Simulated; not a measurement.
# C2H5FIn radical: single points with varied inputs

Aim: run C2H5FIn radical under a spread of inputs, and see what each costs and gives.

Program: an electronic-structure code, Gaussian basis. Level of theory: the settings change from run to run. These are calculated values, not measurements.

### Step 1. The molecule

The structure was relaxed beforehand with PBE0-D4 in a triple-zeta def2 set. In takes a core potential in def2 sets; no spin-orbit term is included.

SMILES `C[CH2][In][F]`, 9 atoms, charge 0, spin multiplicity 2.

Atoms are counted from 1 here; the program's logs count them from 0.

Bond lengths: C1–C2 1.508 Å, C1–H5 1.097 Å, C1–H6 1.091 Å, C1–H7 1.092 Å, C2–In3 2.289 Å, C2–H8 1.089 Å, C2–H9 1.092 Å, In3–F4 1.992 Å. Angles: C2–C1–H5 110.2°, C2–C1–H6 112.0°, C2–C1–H7 112.1°, H5–C1–H6 107.7°, H5–C1–H7 107.0°, H6–C1–H7 107.6°, C1–C2–In3 108.4°, C1–C2–H8 115.2°, C1–C2–H9 114.2°, In3–C2–H8 106.4°, In3–C2–H9 101.3°, H8–C2–H9 110.1°, C2–In3–F4 103.9°.

### Step 2. PBE/x2c-TZVPPall

This run has D3(BJ) with three-body dispersion, the search for lower states set to off.

Contents of in.yaml:

```yaml
crystal:
  periodic: [false, false, false]
  atoms:
    - {symbol: C, position_ang: [0.296486, 0.904722, 0.100284]}
    - {symbol: C, position_ang: [-0.768284, -0.058398, -0.361473]}
    - {symbol: In, position_ang: [-0.311863, -2.120185, 0.521966]}
    - {symbol: F, position_ang: [1.678355, -2.195366, 0.554532]}
    - {symbol: H, position_ang: [0.179946, 1.871106, -0.406447]}
    - {symbol: H, position_ang: [1.301368, 0.537063, -0.115106]}
    - {symbol: H, position_ang: [0.237997, 1.098145, 1.173761]}
    - {symbol: H, position_ang: [-1.782523, 0.189760, -0.052986]}
    - {symbol: H, position_ang: [-0.742981, -0.273146, -1.431631]}
basis:
  gaussian: {orbitals: x2c-TZVPPall}
magnetization: {spin_polarized: true, initial_magnetization: 1}
hamiltonian: {xc: {name: PBE}, dispersion: d3bjatm}
scf: {lower_state_search: off}
output: {forces: true}
```

On the command line:

```
dft run in.yaml --threads 4 --pin off --events-out ev --progress --plain --max-ram 10444MiB
```

Standard output, cut to the lines that bear on the results:

```text
Functional definition: PBE
  name "PBE"
  cite "Perdew, Burke & Ernzerhof, Phys. Rev. Lett. 77, 3865 (1996) doi:10.1103/PhysRevLett.77.3865"
  parent pbe
[...]
1364 factors; their error is unknown
[...]
mean field -164892.83470049 eV, -6059.6999068653 hartree, gradient 7.7e-6 eV, S^2 0.754459; 0 other end points of the search recorded, 0 dependent functions left out
[...]
reference -164892.83474373 eV, -6059.6999084545 hartree; 38, 37 occupied and 185, 186 virtual orbitals, 1364 factors
Total energy: -164892.99974927 eV, -6059.7059722962 hartree
Relativity: scalar
Atom 0 at     0.296486     0.904722     0.100284 Å, force    -0.030355    -0.061453     0.007382 eV/Å
Atom 1 at    -0.768284    -0.058398    -0.361473 Å, force     0.010234     0.083206    -0.005220 eV/Å
Atom 2 at    -0.311863    -2.120185     0.521966 Å, force    -0.432268    -0.163269     0.065245 eV/Å
Atom 3 at     1.678355    -2.195366     0.554532 Å, force     0.469329    -0.021909     0.008911 eV/Å
Atom 4 at     0.179946     1.871106    -0.406447 Å, force    -0.014672     0.202231    -0.098187 eV/Å
Atom 5 at     1.301368     0.537063    -0.115106 Å, force     0.200631    -0.056726    -0.042100 eV/Å
Atom 6 at     0.237997     1.098145     1.173761 Å, force    -0.002779     0.048615     0.204338 eV/Å
Atom 7 at    -1.782523     0.189760    -0.052986 Å, force    -0.202497     0.031451     0.063929 eV/Å
Atom 8 at    -0.742981    -0.273146    -1.431631 Å, force     0.002377    -0.062144    -0.204299 eV/Å
Dipole moment:    -0.620343     0.274680    -0.096131 e Å
Checks for a lower state left out: stability, starts, cluster_reference, orbital_swaps, neighbouring_geometries, increment
```

Wall time 3 s (4 threads of Intel Xeon at 2.80GHz, shared host).

Largest force 0.470 eV/Å, dipole 3.29 D, ⟨S²⟩ 0.754.

### Step 3. wB97X-V/ANO-RCC-VTZP

Options: atoms shaken by 0.08 Å, a grid of angular degree 11.

Contents of in.yaml:

```yaml
crystal:
  periodic: [false, false, false]
  atoms:
    - {symbol: C, position_ang: [0.428213, 0.825889, 0.173737]}
    - {symbol: C, position_ang: [-0.761623, -0.032531, -0.195272]}
    - {symbol: In, position_ang: [-0.266682, -2.089558, 0.536138]}
    - {symbol: F, position_ang: [1.734674, -2.249438, 0.521455]}
    - {symbol: H, position_ang: [0.090424, 1.864260, -0.426149]}
    - {symbol: H, position_ang: [1.391224, 0.597372, -0.011465]}
    - {symbol: H, position_ang: [0.230831, 1.093603, 1.014085]}
    - {symbol: H, position_ang: [-1.853316, 0.135228, -0.137353]}
    - {symbol: H, position_ang: [-0.671923, -0.391934, -1.359613]}
basis:
  gaussian: {orbitals: ANO-RCC-VTZP, final_grid: {core_spheres: 5, valence_spheres: 4, degree: 11}}
magnetization: {spin_polarized: true, initial_magnetization: 1}
hamiltonian: {xc: {name: wB97X-V}}
output: {forces: true}
```

The command is unchanged.

Standard output, cut to the lines that bear on the results:

```text
Functional definition: wB97X-V
  name "wB97X-V"
  cite "Mardirossian & Head-Gordon, Phys. Chem. Chem. Phys. 16, 9904 (2014) doi:10.1039/C3CP54374A"
  cite "Becke, J. Chem. Phys. 107, 8554 (1997) doi:10.1063/1.475007"
  cite "Vydrov & Van Voorhis, J. Chem. Phys. 133, 244103 (2010) doi:10.1063/1.3521275"
[...]
      + integral(e_c_pw_opposite_spin*poly(b97_u_opposite, cos0, cos1)) + vv10(b, c)
1635 factors; their error is unknown
365 factors; integrals over basis functions are off by at most 9.7e-6 eV
[...]
mean field -164894.92992579 eV, -6059.7769049750 hartree, gradient 1.8e-5 eV, S^2 0.765037; 0 other end points of the search recorded, 0 dependent functions left out
[...]
reference -164894.92992400 eV, -6059.7769049090 hartree; 38, 37 occupied and 190, 191 virtual orbitals, 1635 factors
Total energy: -164894.92992400 eV, -6059.7769049090 hartree
Relativity: scalar
Atom 0 at     0.428213     0.825889     0.173737 Å, force    -4.457198     2.131518   -10.045571 eV/Å
Atom 1 at    -0.761623    -0.032531    -0.195272 Å, force     0.518476    -3.083312    -4.359603 eV/Å
Atom 2 at    -0.266682    -2.089558     0.536138 Å, force     0.107829    -0.463740     0.222983 eV/Å
Atom 3 at     1.734674    -2.249438     0.521455 Å, force    -0.238359     0.118708    -0.050030 eV/Å
Atom 4 at     0.090424     1.864260    -0.426149 Å, force     1.620030    -2.190536     1.144635 eV/Å
Atom 5 at     1.391224     0.597372    -0.011465 Å, force     2.886645    -1.406586    -0.848734 eV/Å
Atom 6 at     0.230831     1.093603     1.014085 Å, force    -1.278489     3.266771    10.605455 eV/Å
Atom 7 at    -1.853316     0.135228    -0.137353 Å, force     0.939095     0.822574     0.815109 eV/Å
Atom 8 at    -0.671923    -0.391934    -1.359613 Å, force    -0.098028     0.804603     2.515756 eV/Å
Dipole moment:    -0.711593     0.365291    -0.063755 e Å
```

It took 23 s on 4 threads of Intel Xeon at 2.80GHz, shared host; peak memory 1.4 GiB.

Largest force 11.195 eV/Å, dipole 3.85 D, ⟨S²⟩ 0.765.

### Step 4. CAM-B3LYP/def2-TZVPP

This run has D3(BJ) with three-body dispersion.

Contents of in.yaml:

```yaml
crystal:
  periodic: [false, false, false]
  atoms:
    - {symbol: C, position_ang: [0.296486, 0.904722, 0.100284]}
    - {symbol: C, position_ang: [-0.768284, -0.058398, -0.361473]}
    - {symbol: In, position_ang: [-0.311863, -2.120185, 0.521966]}
    - {symbol: F, position_ang: [1.678355, -2.195366, 0.554532]}
    - {symbol: H, position_ang: [0.179946, 1.871106, -0.406447]}
    - {symbol: H, position_ang: [1.301368, 0.537063, -0.115106]}
    - {symbol: H, position_ang: [0.237997, 1.098145, 1.173761]}
    - {symbol: H, position_ang: [-1.782523, 0.189760, -0.052986]}
    - {symbol: H, position_ang: [-0.742981, -0.273146, -1.431631]}
basis:
  gaussian: {orbitals: def2-TZVPP}
magnetization: {spin_polarized: true, initial_magnetization: 1}
hamiltonian: {xc: {name: CAM-B3LYP}, dispersion: d3bjatm}
output: {forces: true}
```

The command is unchanged.

Standard output, cut to the lines that bear on the results:

```text
Functional definition: CAM-B3LYP
  name "CAM-B3LYP"
  cite "Yanai, Tew & Handy, Chem. Phys. Lett. 393, 51 (2004) doi:10.1016/j.cplett.2004.06.011"
  cite "Iikura, Tsuneda, Yanai & Hirao, J. Chem. Phys. 115, 3540 (2001) doi:10.1063/1.1383587"
  cite "Becke, Phys. Rev. A 38, 3098 (1988) doi:10.1103/PhysRevA.38.3098"
  cite "Lee, Yang & Parr, Phys. Rev. B 37, 785 (1988) doi:10.1103/PhysRevB.37.785"
  cite "Vosko, Wilk & Nusair, Can. J. Phys. 58, 1200 (1980) doi:10.1139/p80-159"
[...]
  # Exact exchange under (alpha + beta erf(omega r))/r, Becke's under what is left of 1/r.
[...]
1276 factors; their error is unknown
328 factors; integrals over basis functions are off by at most 1.3e-5 eV
[...]
mean field -10046.26831227 eV, -369.1935508706 hartree, gradient 4.7e-5 eV, S^2 0.764464; 0 other end points of the search recorded, 0 dependent functions left out
[...]
Total energy: -10046.40877496 eV, -369.1987127794 hartree
Atom 0 at     0.296486     0.904722     0.100284 Å, force     0.113454     0.131614     0.034202 eV/Å
Atom 1 at    -0.768284    -0.058398    -0.361473 Å, force    -0.137826     0.006962    -0.116414 eV/Å
Atom 2 at    -0.311863    -2.120185     0.521966 Å, force    -0.012506    -0.071620     0.029427 eV/Å
Atom 3 at     1.678355    -2.195366     0.554532 Å, force     0.011007     0.012946    -0.004842 eV/Å
Atom 4 at     0.179946     1.871106    -0.406447 Å, force     0.008526    -0.097449     0.048900 eV/Å
Atom 5 at     1.301368     0.537063    -0.115106 Å, force    -0.092850     0.028986     0.020984 eV/Å
Atom 6 at     0.237997     1.098145     1.173761 Å, force     0.004262    -0.021405    -0.091817 eV/Å
Atom 7 at    -1.782523     0.189760    -0.052986 Å, force     0.109255    -0.019261    -0.033232 eV/Å
Atom 8 at    -0.742981    -0.273146    -1.431631 Å, force    -0.003322     0.029228     0.112792 eV/Å
Dipole moment:    -0.688900     0.261792    -0.095350 e Å
```

Run time: 7.5 s. Hardware: 4 threads of Intel Xeon at 2.80GHz, shared host; peak memory 0.75 GiB.

Largest force 0.181 eV/Å, dipole 3.57 D, ⟨S²⟩ 0.764.

### Step 5. PBE-QIDH/STO-3G

in.yaml, as its differences from that of step 4:

```diff
@@ -13,5 +13,5 @@
 basis:
-  gaussian: {orbitals: def2-TZVPP}
+  gaussian: {orbitals: STO-3G}
 magnetization: {spin_polarized: true, initial_magnetization: 1}
-hamiltonian: {xc: {name: CAM-B3LYP}, dispersion: d3bjatm}
+hamiltonian: {xc: {name: PBE-QIDH}}
 output: {forces: true}
```

Same command.

Standard output, cut to the lines that bear on the results:

```text
Functional definition: PBE-QIDH
  name "PBE-QIDH"
  cite "Brémond, Sancho-García, Pérez-Jiménez & Adamo, J. Chem. Phys. 141, 031101 (2014) doi:10.1063/1.4890314"
  cite "Perdew, Burke & Ernzerhof, Phys. Rev. Lett. 77, 3865 (1996) doi:10.1103/PhysRevLett.77.3865"
[...]
646 factors; integrals over basis functions are off by at most 1.1e-4 eV
[...]
mean field -159472.60580648 eV, -5860.5101689736 hartree, gradient 2.2e-6 eV, S^2 0.761617; 0 other end points of the search recorded, 0 dependent functions left out
21 core orbitals not correlated: weight in the atoms' cores, before any rotation towards them, 1.000 or more for the frozen orbitals, at most 0.000 for the correlated occupied ones
reference -159472.60581400 eV, -5860.5101692499 hartree; 17, 16 occupied and 9, 10 virtual orbitals, 646 factors
second order -4.89902985 eV of doubles, -0.00000000 eV of singles
[...]
Total energy: -159474.23882395 eV, -5860.5701812586 hartree
Atom 0 at     0.296486     0.904722     0.100284 Å, force     0.172612     1.104616    -0.184574 eV/Å
Atom 1 at    -0.768284    -0.058398    -0.361473 Å, force    -0.171093    -3.814337     1.020024 eV/Å
Atom 2 at    -0.311863    -2.120185     0.521966 Å, force     2.351347     1.437191    -0.585962 eV/Å
Atom 3 at     1.678355    -2.195366     0.554532 Å, force    -2.595435    -0.009800     0.002477 eV/Å
Atom 4 at     0.179946     1.871106    -0.406447 Å, force     0.202659     0.175981     0.067026 eV/Å
Atom 5 at     1.301368     0.537063    -0.115106 Å, force     0.147153    -0.040049    -0.057898 eV/Å
Atom 6 at     0.237997     1.098145     1.173761 Å, force    -0.028585    -0.018604     0.126670 eV/Å
Atom 7 at    -1.782523     0.189760    -0.052986 Å, force    -0.027921     0.566302    -0.197224 eV/Å
Atom 8 at    -0.742981    -0.273146    -1.431631 Å, force    -0.050737     0.598700    -0.190540 eV/Å
Dipole moment:    -0.280097    -0.242917     0.086400 e Å
```

Wall time 3.2 s (4 threads of Intel Xeon at 2.80GHz, shared host).

Largest force 3.952 eV/Å, dipole 1.83 D, ⟨S²⟩ 0.762.

### Step 6. LC-wPBE/def2-TZVP

Set apart from the defaults: charge -1, multiplicity 1, a grid of angular degree 47.

in.yaml, as its differences from that of step 5:

```diff
@@ -13,5 +13,4 @@
 basis:
-  gaussian: {orbitals: STO-3G}
-magnetization: {spin_polarized: true, initial_magnetization: 1}
-hamiltonian: {xc: {name: PBE-QIDH}}
-output: {forces: true}
+  gaussian: {orbitals: def2-TZVP, final_grid: {core_spheres: 20, valence_spheres: 16, degree: 47}}
+total_charge: -1
+hamiltonian: {xc: {name: LC-wPBE}}
```

Launched as before.

Standard output, cut to the lines that bear on the results:

```text
Functional definition: LC-wPBE
  name "LC-wPBE"
  cite "Vydrov & Scuseria, J. Chem. Phys. 125, 234109 (2006) doi:10.1063/1.2409292"
  cite "Heyd & Scuseria, J. Chem. Phys. 120, 7274 (2004) doi:10.1063/1.1668634"
  cite "Ernzerhof & Perdew, J. Chem. Phys. 109, 3313 (1998) doi:10.1063/1.476928"
  cite "Perdew, Burke & Ernzerhof, Phys. Rev. Lett. 77, 3865 (1996) doi:10.1103/PhysRevLett.77.3865"
  parent pbe
[...]
1124 factors; their error is unknown
394 factors; integrals over basis functions are off by at most 1.8e-5 eV
[...]
mean field -10047.95664618 eV, -369.2555959974 hartree, gradient 7.3e-5 eV, S^2 0.000000; 0 other end points of the search recorded, 0 dependent functions left out
reference -10047.95664619 eV, -369.2555959977 hartree; 24, 24 occupied and 149, 149 virtual orbitals, 1124 factors
Total energy: -10047.95664619 eV, -369.2555959977 hartree
```

Wall time 3 s (4 threads of Intel Xeon at 2.80GHz, shared host).

(Part 1 of 2 ends here.)
